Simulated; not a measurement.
# BaTe: further runs on a relaxed guess, part 2 of 4

The task, for BaTe: repeat the electronic structure at other levels of theory.

DFT PBE, scalar-relativistic, plane waves, PAW.

## 6. Levels beside the edges (r2SCAN)

Contents of input.yaml:

```yaml
crystal:
  lattice:
    - [4.849024423, -2.9e-09, 0.0]
    - [-2.424512209, 4.1993783353, 0.0]
    - [0.0, 0.0, 8.6069377145]
  atoms:
    - { symbol: Ba, position: [0.6666666667, 0.3333333333, 0.75] }
    - { symbol: Ba, position: [0.3333333333, 0.6666666667, 0.25] }
    - { symbol: Te, position: [0.0, 0.0, 0.0] }
    - { symbol: Te, position: [0.0, 0.0, 0.5] }
basis:
  ecutwfc: 500
kpoints:
  mp_grid: { grid: [6, 6, 4] }
hamiltonian:
  xc: r2scan
scf:
  occupations: { method: gaussian, width: 0.02 }
output:
  forces: false
  stress: false
  eigenvalues: true
  eigenstates:
    kpoints:
      - [0.0, 0.0, 0.0]
      - [0.015434924, -0.007717462, 0.0]
      - [-0.015434924, 0.007717462, 0.0]
      - [0.0, 0.013367036, 0.0]
      - [0.0, -0.013367036, 0.0]
      - [0.0, 0.0, 0.027396734]
      - [0.0, 0.0, -0.027396734]
      - [0.01091414, 0.003994852, 0.0]
      - [-0.01091414, -0.003994852, 0.0]
      - [0.01091414, -0.00545707, 0.019372416]
      - [-0.01091414, 0.00545707, -0.019372416]
      - [0.0, 0.009451922, 0.019372416]
      - [0.0, -0.009451922, -0.019372416]
      - [0.008911358, 0.003261783, 0.015817512]
      - [-0.008911358, -0.003261783, -0.015817512]
      - [0.0, 0.5, 0.0]
      - [0.015434924, 0.492282538, 0.0]
      - [-0.015434924, 0.507717462, 0.0]
      - [0.0, 0.513367036, 0.0]
      - [0.0, 0.486632964, 0.0]
      - [0.0, 0.5, 0.027396734]
      - [0.0, 0.5, -0.027396734]
      - [0.01091414, 0.503994852, 0.0]
      - [-0.01091414, 0.496005148, 0.0]
      - [0.01091414, 0.49454293, 0.019372416]
      - [-0.01091414, 0.50545707, -0.019372416]
      - [0.0, 0.509451922, 0.019372416]
      - [0.0, 0.490548078, -0.019372416]
      - [0.008911358, 0.503261783, 0.015817512]
      - [-0.008911358, 0.496738217, -0.015817512]
    e_range: [-3.154082, 3.154082]
checkpoint:
  read: start.run
  write: ck
  compress: false
  write_wavefunctions: false
  write_every: 100000
```

Command:

```sh
dft run input.yaml --threads 1 --pin off --max-ram 2560MiB --backend cpu --events-out ev --progress --plain --runs-dir out
```

The log of the run:

```text
Warning: RAYON_NUM_THREADS=1 ignored (pool sized by the plan → 1); use --threads N
Engine: dft, x86_64-unknown-linux-gnu
Pseudopotentials: kind: paw
Pseudopotential: Ba, paw, valence charge 10, recommended cutoff 500 eV (meta_gga), Ba.paw
Pseudopotential: Te, paw, valence charge 16, recommended cutoff 500 eV (meta_gga), Te.paw
Functional definition: r2SCAN
  parameter k0 = 0.174
  parameter k1 = 0.065
  parameter a1 = 4.9479
  exchange = r2scan_x(k0 = k0, k1 = k1, a1 = a1)
  correlation = r2scan_c
Crystal: 4 atoms, lattice volume = 175.262 Å³
Basis set: ecut = 500 eV, 4441 PW (Γ), exchange–correlation on 144×144×256 points (64 copies of the dense FFT grid, shifted against one another)
Bands: 32, of which v1, the nominal top of the filled ones, is band 26 counted from 1 (25 counted from 0)
Symmetry: 24 space group operations
Space group: P63/mmc (ITA 194), of the structure as read, at distance tolerance 5.6e-5 Å
k-points: 21 of 144
Non-local potential: Ba, projectors of the file, l = 0: 3, l = 1: 2, l = 2: 2, l = 3: 2
Non-local potential: Te, projectors of the file, l = 0: 2, l = 1: 2, l = 2: 2, l = 3: 2
PAW form: soft (Blöchl's): semilocal exchange-correlation on the pseudo side does not see the compensation charge
PAW frozen core: Ba, regenerated for the run's functional (the file was generated under x = pbe(κ = 0.804, μ = 0.2195149727645171), c = pbe(β = 0.06672455060314922))
PAW frozen core: Te, regenerated for the run's functional (the file was generated under x = pbe(κ = 0.804, μ = 0.2195149727645171), c = pbe(β = 0.06672455060314922))
PAW one-centre angular grid: Ba, 302 points (default); XC on 160 Gauss nodes
PAW one-centre angular grid: Te, 590 points (default); XC on 160 Gauss nodes
Initial density: read from a saved state, or passed on in memory by an earlier SCF of this step, an earlier step, the calling program or the single point that the run made first
Stability of the state it starts from, as read at its close in the unpolarized treatment: not read negative (Ritz values of 1 − χ₀K, real part plus size of imaginary part, from 0.94 to 1.7, by its mixing steps under the symmetry group of the SCF that read it)
Initial wavefunctions: pseudopotential atomic-orbital guess
Functional: x = r2scan, c = r2scan; τ floored in thin density (d = 2e-4 eV/Å³)
iter 1 solved again at ethr=4.50e-7 eV; its pass at ethr=3.10e-3 eV (dr2=2.34e-4 eV) is discarded
SCF iter   1: F=—  HF=-25926.733468 eV  |F-HF|=—  |Δ(HF+E_count)|=         —  Δρ=8.86e-6  dr2=8.99e-8  dr2_τ=8.82e-9  ethr=4.50e-7  ⟨swp⟩=3.1  Hψ=5281  notcnv=0
eigensolver tolerance schedule: the retry pair's looser diagonalisation over-reported the residual by 2603.65 of it (diagonalisation noise at 0.61 of the residual, at the tolerance the schedule requests for it); recorded, not acted on — ethr = c·dr2/N_el stays at c = 1.0e-1
preconditioner: auto → Resta (q_TF=auto, 2.228 Å⁻¹)  ε∞=2.7  [insulator: Δε(μ)=1.654 eV  Ē_g=11.431 eV  σ=0.020 eV  W_gap=1.00  n_scr=36 (ndim 8)  ℏωp=14.8 eV  f_vac=0.051  D(μ)=0.00/eV (n_scr^D=0)  ε∞_Penn≈2.7]
SCF iter   2: F=—  HF=-25926.733539 eV  |F-HF|=—  |Δ(HF+E_count)|=   7.13e-5  Δρ=3.90e-6  dr2=3.43e-8  dr2_τ=3.11e-9  ethr=1.73e-10  ⟨swp⟩=6.9  Hψ=2774  notcnv=0
SCF iter   3: F=-25926.733539 eV  HF=-25926.733539 eV  |F-HF|=7.79e-9  |Δ(HF+E_count)|=   2.32e-8  Δρ=1.90e-6  dr2=6.67e-9  dr2_τ=3.01e-10  ethr=6.59e-11  ⟨swp⟩=1.0  Hψ=1903  notcnv=0
SCF 1 converged in 3 iterations: F = -25926.733539 eV  dr2 = 6.67e-9
NSCF: frozen V_eff on 30 k-points
SCF converged after 3 iterations
Free energy (F): -25926.733539 eV
Harris-Foulkes:  -25926.733539 eV  (|F-HF|=7.79e-9)
Internal energy: -25926.733539 eV  (E = F + TS)
E sigma→0 (E₀):  -25926.733539 eV
Fermi energy:    7.283831 eV
--- Per-component energies (eV) ---
  E_band       = -708.923324
  E_kinetic    = 698.311698
  E_local      = -3783.998448  (includes V_loc(G=0)·N_el)
  E_nonlocal   = -508.583814
  E_hartree    = 2116.849613
  E_xc         = -546.296727
  E_vxc        = -520.177498  (∫ρ·V_xc dr)
  E_paw        = -19877.368750  (= ΣΔE_a)
  E_vpaw       = -856.051506  (= ΣTr[D̂ρ^β])
  E_aug_tail   = -0.000077  (compensation charges beyond the density's cutoff)
  E_vtau       = 27.876368  (kinetic-family band-sum trace: ∫τ·v_τ [+ j·A + Jᵃ·Aᵃ] dr)
  E_ewald      = -4026.357576
  E_core_change = 0.710543  (= ΣΔE_core)
  E_smearing   = -0.000000  (= −TS)
  E_closure    = 0.000000  (closes the sum)
  Σ components = -25926.733539   (vs F -25926.733539, Δ=0.00e0)
--- Band table (eV; the first three rows and the last of 21) ---
  k-point 0: bands = ["-29.4979", "-29.4979", "-29.4976", "-29.4976", "-29.4887", "-29.4887", "-29.4885", "-29.4885", "-29.4850", "-29.4832", "-21.8191", "-21.8102", "-6.9122", "-6.5733", "-6.5733", "-6.5707", "-6.5707", "-6.5420", "-3.7207", "-2.8914", "3.7029", "5.5144", "5.5144", "5.7873", "5.7873", "6.4569", "8.9210", "9.1886", "9.5691", "9.5691", "10.0221", "10.0221"]
  k-point 1: bands = ["-29.4979", "-29.4979", "-29.4977", "-29.4977", "-29.4886", "-29.4886", "-29.4885", "-29.4885", "-29.4848", "-29.4835", "-21.8178", "-21.8115", "-6.8650", "-6.6050", "-6.5729", "-6.5729", "-6.5711", "-6.5711", "-3.5996", "-3.0167", "3.9920", "5.5430", "5.5430", "5.7336", "5.7336", "5.8028", "9.3595", "9.5711", "9.8249", "9.8249", "10.2269", "10.2269"]
  k-point 2: bands = ["-29.4978", "-29.4978", "-29.4978", "-29.4978", "-29.4886", "-29.4886", "-29.4886", "-29.4886", "-29.4841", "-29.4841", "-21.8146", "-21.8146", "-6.7427", "-6.7427", "-6.5720", "-6.5720", "-6.5720", "-6.5720", "-3.3103", "-3.3103", "4.7701", "4.7701", "5.6262", "5.6262", "5.6262", "5.6262", "9.9642", "9.9642", "10.2524", "10.2524", "10.4567", "10.4567"]
  k-point 20: bands = ["-29.4978", "-29.4978", "-29.4977", "-29.4977", "-29.4885", "-29.4885", "-29.4885", "-29.4885", "-29.4839", "-29.4839", "-21.8014", "-21.8014", "-6.8211", "-6.8211", "-6.7165", "-6.7165", "-6.5609", "-6.5609", "-3.1724", "-3.1724", "4.3893", "4.3893", "5.1164", "5.1164", "5.2855", "5.2855", "9.5607", "9.5607", "10.5815", "10.5815", "11.4543", "11.4543"]
```

Wall time 14 s (1 thread of Intel Xeon Platinum 8488C (Sapphire Rapids), shared host); peak memory 0.79 GiB.

The search puts the valence top at k = (0.000, 0.000, 0.000) and the conduction bottom at (0.000, 0.500, 0.000), 1.65 eV apart.

Curvature masses (electron masses; step 0.02 1/Å; n/a where the band is flat or the point is no extremum):

```csv
carrier,band,x,y,z,[110],[101],[011],[111]
hole,26,1.20,1.20,0.15,1.20,0.26,0.26,0.35
electron,27,0.40,1.44,0.36,0.63,0.38,0.57,0.50
```

Spin-orbit coupling is left out. 

(Continued in part 3 of 4.)
